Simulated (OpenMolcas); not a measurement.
**Ce³⁺ among point charges: CASSCF and CASPT2 levels and susceptibility**

How does a field of 2 point charges split the states of Ce³⁺, and what χT follows?

Program: OpenMolcas 26.06. Level of theory: state-averaged CASSCF and CASPT2, spin-orbit coupling by RASSI with atomic mean-field integrals. These are calculated values, not measurements, unless marked.

### 1 Starting point

```
Species                           : Ce³⁺ (cerium, Z = 58, 55 electrons)
Basis                             : ANO-RCC-VTZP [8s7p5d3f2g1h], 104 functions
Scalar Hamiltonian                : DKH2, point nucleus
Inactive shells                   : 1s 2s 2p 3s 3p 3d 4s 4p 4d 5s 5p
Active space                      : 1 electron in 7 orbitals (4f)
Some configurations of this space : 4f
Orbitals                          : optimised for the highest spin of each parity, averaged over all roots
```

Outer shells as boxes (Hund's rule):

4f
```
4f [↑ ][  ][  ][  ][  ][  ][  ]
```

The ion sits among 2 point charges of -1.5 e arranged as a linear pair (D∞h), 2.53 Å from the ion.

Each step is its own input file, run in one work folder so that later steps find the files of earlier ones. Labels, J, g values, rates, χT and fits are worked out afterwards by a script from the matrices that RASSI stores. The input lists half of the charges; inversion (Group=XYZ) makes the rest.

### 2 GATEWAY and SEWARD: basis and integrals

Input file a.inp:

```
&GATEWAY
Coord
1

Ce 0.0 0.0 0.0
Basis=ANO-RCC-VTZP
Group=XYZ
NoMove
AngMom=0.0 0.0 0.0
AMFI
XField
1 Angstrom 0
0.000000 0.000000 2.530000 -1.500000
&SEWARD
```

On the command line:

```bash
OMP_NUM_THREADS=1 MOLCAS_MEM=2252 MOLCAS_PROJECT=a pymolcas a.inp > a.log
```

Output:

```text
Basis set label: CE.ANO-RCC...8S7P5D3F2G1H.

      Electronic valence basis set:
      ------------------
      Associated Effective Charge  58.000000 au
      Associated Actual Charge     58.000000 au
      Nuclear Model: Point charge

      Shell  nPrim  nBasis  Cartesian Spherical Contaminant
         s      25       8        X
         p      22       7        X
         d      15       5                 X
         f      11       3                 X
         g       4       2                 X
         h       2       1                 X
                  Relativistic Douglas-Kroll-Hess integrals:
                    - DKH order of Hamiltonian: 2
                    - DKH order of Properties : 0
                  Atomic mean-field integrals
```

### 3 CASSCF: doublets of odd parity, 7 roots

Input file a.inp:

```
&RASSCF
FileOrb=start.orb
Symmetry=2
Spin=2
nActEl=1 0 0
Inactive=15 12
Ras2=0 7
CIRoot=7 7 1
SDav=7
CIMx=300
Iter=120 100
PrWF=0.3
OrbListing=Nothing
MaxOrb=0
>>> COPY $Project.JobIph JOB001
```

start.orb holds the contracted functions of the basis, ordered by shell, or the orbitals of the step before.

Output:

```text
Wave function specifications:
      -----------------------------

      Number of closed shell electrons          54
      Number of electrons in active shells       1
      Max number of holes in RAS1 space          0
      Max nr of electrons in RAS3 space          0
      Number of inactive orbitals               27
      Number of active orbitals                  7
      Number of secondary orbitals              70
      Spin quantum number                      0.5
      State symmetry                             2
Orbital specifications:
      -----------------------

      Symmetry species                           1   2
                                                ag  au
      Frozen orbitals                            0   0
      Inactive orbitals                         15  12
      Active orbitals                            0   7
      RAS1 orbitals                              0   0
      RAS2 orbitals                              0   7
      RAS3 orbitals                              0   0
      Secondary orbitals                        36  34
      Deleted orbitals                           0   0
      Number of basis functions                 51  53
      Number of CSFs                             7
      Number of root(s) required                 7
      Iter CI   SX   CI       RASSCF       Energy    max ROT     max BLB   max BLB  Level Ln srch  Step   QN
          iter iter root      energy       change     param      element    value   shift minimum  type update
 Nr of preliminary CI iterations:   1
      Total energies have been shifted. Add                -8000.00 au
        1   1   11    0  -853.91029766    0.00E+00  -7.78E-02   12  22 2  1.34E-01*  0.46   0.00    SX    NO
        2   1   10    0  -853.93811289   -2.78E-02* -9.43E-03   12  22 2  3.42E-02*  0.56   0.00    SX    NO
        3   1   10    0  -853.94027502   -2.16E-03*  3.56E-03   12  22 2  1.52E-02*  0.54   0.00    SX    NO
        4   1    9    0  -853.94052038   -2.45E-04*  1.20E-03   12  22 2  5.14E-03*  0.55   0.00    SX    NO
        5   1    8    0  -853.94055465   -3.43E-05*  6.78E-04   12  16 2  2.21E-03*  0.55   1.57    LS   YES
        6   1    8    0  -853.94055979   -5.14E-06*  4.33E-04   12  16 2  1.17E-03*  0.55   1.00    QN   YES
        7   1    7    0  -853.94056198   -2.19E-06* -1.75E-04   12  16 2  4.88E-04*  0.55   1.02    QN   YES
        8   1    6    0  -853.94056222   -2.40E-07* -1.21E-04   12  16 2  2.18E-04*  0.55   1.69    LS   YES
        9   1    5    0  -853.94056227   -4.85E-08* -1.32E-05   12  32 2  4.32E-05   0.55   1.00    QN   YES
       10   1    5    0  -853.94056228   -3.88E-09  -1.07E-05   12  32 2  1.89E-05   0.55   1.57    QN   YES
      Convergence after 10 iterations
       11   1    5    0  -853.94056228   -8.44E-10  -1.07E-05   11  15 2 -5.06E-06   0.55   1.57    QN   YES
      Natural orbitals and occupation numbers for root  1
      sym 2:   0.000000   0.000000   1.000000   0.000000  -0.000000   0.000000   0.000000
      Natural orbitals and occupation numbers for root  2
      sym 2:   1.000000   0.000000   0.000000   0.000000   0.000000   0.000000   0.000000
      Natural orbitals and occupation numbers for root  3
      sym 2:  -0.000000   1.000000   0.000000   0.000000  -0.000000   0.000000  -0.000000
::    RASSCF root number  1 Total energy:  -8853.94773651
::    RASSCF root number  2 Total energy:  -8853.94773651
::    RASSCF root number  3 Total energy:  -8853.94144199
::    RASSCF root number  4 Total energy:  -8853.94144199
::    RASSCF root number  5 Total energy:  -8853.93607055
::    RASSCF root number  6 Total energy:  -8853.93607055
::    RASSCF root number  7 Total energy:  -8853.93343784
```

### 4 RASSI: spin-orbit coupling between the states

Input file a.inp:

```
&RASSI
NrOfJobIphs=1 7
1 2 3 4 5 6 7
IphNames
JOB001
EJob
SpinOrbit
DIPRint=1.0
SOCoupling=1000.0
Subsets=2
Property=9
'ANGMOM' 1 'ANGMOM' 2 'ANGMOM' 3 'MLTPL  1' 1 'MLTPL  1' 2 'MLTPL  1' 3
'AMFI' 1 'AMFI' 2 'AMFI' 3
SOProperty=3
'ANGMOM' 1 'ANGMOM' 2 'ANGMOM' 3
```

Output:

```text
SPIN-FREE ENERGIES:
  (Shifted by EMIN (a.u.) =      -8853.9477365058)

 SF State       Relative EMIN(au)   Rel lowest level(eV)    D:o, cm**(-1)      L_eff

     1             0.0000000000        0.0000000000              0.0000         3.0
     2             0.0000000000        0.0000000000              0.0000         3.0
     3             0.0062945118        0.1712823913           1381.4857         3.0
     4             0.0062945118        0.1712823913           1381.4857         3.0
     5             0.0116659532        0.3174467578           2560.3808         3.0
     6             0.0116659532        0.3174467578           2560.3808         3.0
     7             0.0142986666        0.3890865392           3138.1946         3.0
     Dipole printing threshold changed to   1.00000000E+00
Eigenvalues of complex Hamiltonian:
   -----------------------------------
  (Shifted by EMIN (a.u.) =      -8853.9477365058)

 SO State       Relative EMIN(au)   Rel lowest level(eV)    D:o, cm**(-1)     J-value

     1            -0.0056448611        0.0000000000              0.0000         1.2
     2            -0.0056448611        0.0000000000              0.0000         1.2
     3             0.0011095755        0.1837975847           1482.4275         2.1
     4             0.0011095755        0.1837975847           1482.4275         2.1
     5             0.0046719463        0.2807346333           2264.2775         1.4
     6             0.0046719463        0.2807346333           2264.2775         1.4
     7             0.0062697050        0.3242118607           2614.9450         2.5
     8             0.0062697050        0.3242118607           2614.9450         2.5
     9             0.0104077067        0.4368126232           3523.1314         2.6
    10             0.0104077067        0.4368126232           3523.1314         2.6
    11             0.0153055911        0.5700908473           4598.0928         3.2
    12             0.0153055911        0.5700908473           4598.0928         3.2
    13             0.0180999330        0.6461287651           5211.3799         3.5
    14             0.0180999330        0.6461287651           5211.3799         3.5
Weights of the five most important spin-orbit-free states for each spin-orbit state.

 SO State  Total energy (au)           Spin-free states, spin, and weights
 -------------------------------------------------------------------------------------------------------
    1        -0.005645       2 0.5  0.4697    1 0.5  0.4697    3 0.5  0.0303    4 0.5  0.0303    6 0.5  0.0000
    2        -0.005645       2 0.5  0.4697    1 0.5  0.4697    3 0.5  0.0303    4 0.5  0.0303    6 0.5  0.0000
    3         0.001110       4 0.5  0.4280    3 0.5  0.4280    5 0.5  0.0720    6 0.5  0.0720    1 0.5  0.0000
    4         0.001110       4 0.5  0.4280    3 0.5  0.4280    5 0.5  0.0720    6 0.5  0.0720    1 0.5  0.0000
    5         0.004672       2 0.5  0.5000    1 0.5  0.5000    5 0.5  0.0000    7 0.5  0.0000    3 0.5  0.0000
    6         0.004672       2 0.5  0.5000    1 0.5  0.5000    5 0.5  0.0000    7 0.5  0.0000    3 0.5  0.0000
    7         0.006270       6 0.5  0.3393    5 0.5  0.3393    7 0.5  0.3213    1 0.5  0.0000    2 0.5  0.0000
    8         0.006270       6 0.5  0.3393    5 0.5  0.3393    7 0.5  0.3213    1 0.5  0.0000    2 0.5  0.0000
    9         0.010408       3 0.5  0.4697    4 0.5  0.4697    2 0.5  0.0303    1 0.5  0.0303    6 0.5  0.0000
   10         0.010408       3 0.5  0.4697    4 0.5  0.4697    2 0.5  0.0303    1 0.5  0.0303    6 0.5  0.0000
   11         0.015306       5 0.5  0.4280    6 0.5  0.4280    4 0.5  0.0720    3 0.5  0.0720    7 0.5  0.0000
   12         0.015306       5 0.5  0.4280    6 0.5  0.4280    4 0.5  0.0720    3 0.5  0.0720    7 0.5  0.0000
```

These steps: 3.6 s of run time, 1 thread of Arm Neoverse V1, shared host.

States without spin-orbit coupling:

```tsv
state	degeneracy	E (cm-1)	free-ion L (%)
2Phi	2	0	F (100)
2Delta	2	1381	F (100)
2Pi	2	2560	F (100)
2Sigma	1	3138	F (100)
```

With spin-orbit coupling:

| E (cm-1) | Degeneracy | 2S+1 | J | abs mJ (%) | g |
| --- | --- | --- | --- | --- | --- |
| 0.0 | 2 | 2 | 2.52 | 5/2 (100) | 0.00 0.00 4.12 |
| 1482 | 2 | 2 | 2.53 | 3/2 (100) | 0.00 0.00 2.29 |
| 2264 | 2 | 2 | 3.50 | 7/2 (100) | 0.00 0.00 8.00 |
| 2615 | 2 | 2 | 2.51 | 1/2 (100) | 0.64 2.59 2.59 |
| 3523 | 2 | 2 | 3.48 | 5/2 (100) | 0.00 0.00 5.88 |
| 4598 | 2 | 2 | 3.47 | 3/2 (100) | 0.00 0.00 3.71 |
| 5211 | 2 | 2 | 3.49 | 1/2 (100) | 1.36 4.59 4.59 |

Principal g values are given for doublets only; a zero marks a field direction without first-order Zeeman splitting.

Powder χT (cm³ K/mol): 0.53 at 2 K, 0.53 at 5 K, 0.53 at 10 K, 0.54 at 20 K, 0.55 at 50 K, 0.56 at 100 K, 0.58 at 150 K, 0.59 at 200 K, 0.61 at 250 K, 0.62 at 300 K.

### 5 CASPT2: IPEA 0.25, imaginary shift 0.1 (closed shells correlated: 5s 5p)

Input file a.inp:

```
>>> COPY JOB001 $Project.JobIph
&CASPT2
Multistate=7 1 2 3 4 5 6 7
NoMult
Frozen=14 9
IPEA=0.25
Imaginary=0.1
MaxIter=60
WThr=0.0 0.3 0.05
PrWF=0.5
NoMix
```

Output:

```text
Orbital specifications:
      -----------------------

      Symmetry species                           1   2
                                                ag  au
      Frozen orbitals                           14   9
      Inactive orbitals                          1   3
      Active orbitals                            0   7
      Secondary orbitals                        36  34
      Deleted orbitals                           0   0
      Number of basis functions                 51  53
Type of calculation                        SS-CASPT2
      Fock operator                              state-specific
      IPEA shift                                 0.25
      Real shift                                 0.00
      Imaginary shift                            0.10
      The input orbitals will be transformed to quasi-canonical
Reference energy:       -8853.9477365058
      E2 (Non-variational):      -0.2121457486
      Shift correction:          -0.0001750758
      E2 (Variational):          -0.2123208244
      Total energy:           -8854.1600573302
      Residual norm:              0.0000005888
      Reference weight:           0.94616
      Contributions to the CASPT2 correlation energy
      Active & Virtual Only:         -0.0000000002
      One Inactive Excited:          -0.0347738528
      Two Inactive Excited:          -0.1773718957
Reference energy:       -8853.9477365058
      E2 (Non-variational):      -0.2121457486
      Shift correction:          -0.0001750758
      E2 (Variational):          -0.2123208244
      Total energy:           -8854.1600573302
      Residual norm:              0.0000005888
      Reference weight:           0.94616
      Contributions to the CASPT2 correlation energy
      Active & Virtual Only:         -0.0000000002
      One Inactive Excited:          -0.0347738528
      Two Inactive Excited:          -0.1773718957
::    CASPT2 Root  1     Total energy:  -8854.16005733
::    CASPT2 Root  2     Total energy:  -8854.16005733
::    CASPT2 Root  3     Total energy:  -8854.15319088
::    CASPT2 Root  4     Total energy:  -8854.15319417
::    CASPT2 Root  5     Total energy:  -8854.14774527
::    CASPT2 Root  6     Total energy:  -8854.14774527
::    CASPT2 Root  7     Total energy:  -8854.14452722
```

This run: 3.3 s of run time, 1 thread of Arm Neoverse V1, shared host.

SS-CASPT2: lowest energy less the reference's lowest, -0.2123 hartree; reference weights 0.946 to 0.947.

States without spin-orbit coupling:

```tsv
state	degeneracy	E (cm-1)	free-ion L (%)
2Phi	2	0	F (100)
2Delta	2	1507	F (100)
2Pi	2	2702	F (100)
2Sigma	1	3408	F (100)
```

With spin-orbit coupling:

```json
{"E (cm-1)": "0", "Degeneracy": "2", "2S+1": "2", "J": "2.52", "abs mJ (%)": "5/2 (100)", "g": "0.00 0.00 4.11"}
{"E (cm-1)": "1600", "Degeneracy": "2", "2S+1": "2", "J": "2.54", "abs mJ (%)": "3/2 (100)", "g": "0.00 0.00 2.28"}
{"E (cm-1)": "2260", "Degeneracy": "2", "2S+1": "2", "J": "3.50", "abs mJ (%)": "7/2 (100)", "g": "0.00 0.00 8.00"}
{"E (cm-1)": "2790", "Degeneracy": "2", "2S+1": "2", "J": "2.52", "abs mJ (%)": "1/2 (100)", "g": "0.60 2.57 2.57"}
{"E (cm-1)": "3630", "Degeneracy": "2", "2S+1": "2", "J": "3.48", "abs mJ (%)": "5/2 (100)", "g": "0.00 0.00 5.89"}
{"E (cm-1)": "4730", "Degeneracy": "2", "2S+1": "2", "J": "3.47", "abs mJ (%)": "3/2 (100)", "g": "0.00 0.00 3.72"}
{"E (cm-1)": "5430", "Degeneracy": "2", "2S+1": "2", "J": "3.48", "abs mJ (%)": "1/2 (100)", "g": "1.40 4.58 4.58"}
```

Powder χT (cm³ K/mol): 0.53 at 2 K, 0.53 at 5 K, 0.53 at 10 K, 0.53 at 20 K, 0.54 at 50 K, 0.56 at 100 K, 0.57 at 150 K, 0.59 at 200 K, 0.60 at 250 K, 0.62 at 300 K.

### 6 The methods side by side

A. CASSCF
B. SS-CASPT2, IPEA 0.25, imaginary shift 0.1 (closed shells correlated: 5s 5p)

```tsv
method	ground state	first state of that spin (cm-1)	first gap with spin-orbit (cm-1)	χT at 300 K
A	2Phi	2Delta 1381	1482.4	0.62
B	2Phi	2Delta 1507	1602.6	0.62
```

### 7 What came out

| quantity | value |
| --- | --- |
| method | SS-CASPT2, IPEA 0.25, imaginary shift 0.1 (closed shells correlated: 5s 5p) |
| spin-free ground state | 2Phi, 2-fold in its orbital part |
| first state of the same spin within the active space | 2Delta at 1510 cm⁻¹ |
| lowest level | 2-fold, g = 0.00, 0.00, 4.11 |
| next level | 1602.6 cm⁻¹ |
| χT at 300 K | 0.62 cm³ K/mol |
| effective moment at 300 K | 2.22 μB |

Cost by method:

```tsv
method	time of its own steps	time with the reference
A. CASSCF	3.6 s	3.6 s
B. SS-CASPT2, IPEA 0.25, imaginary shift 0.1, +5s 5p	3.3 s	6.9 s
```

Times are of one thread on a shared host.

**Reading.** The spin-free ground state (2Phi) comes to 100 % from free-ion F terms and keeps the highest spin of the shell. Point charges carry no covalency, so the field is a model and not that of real ligands.
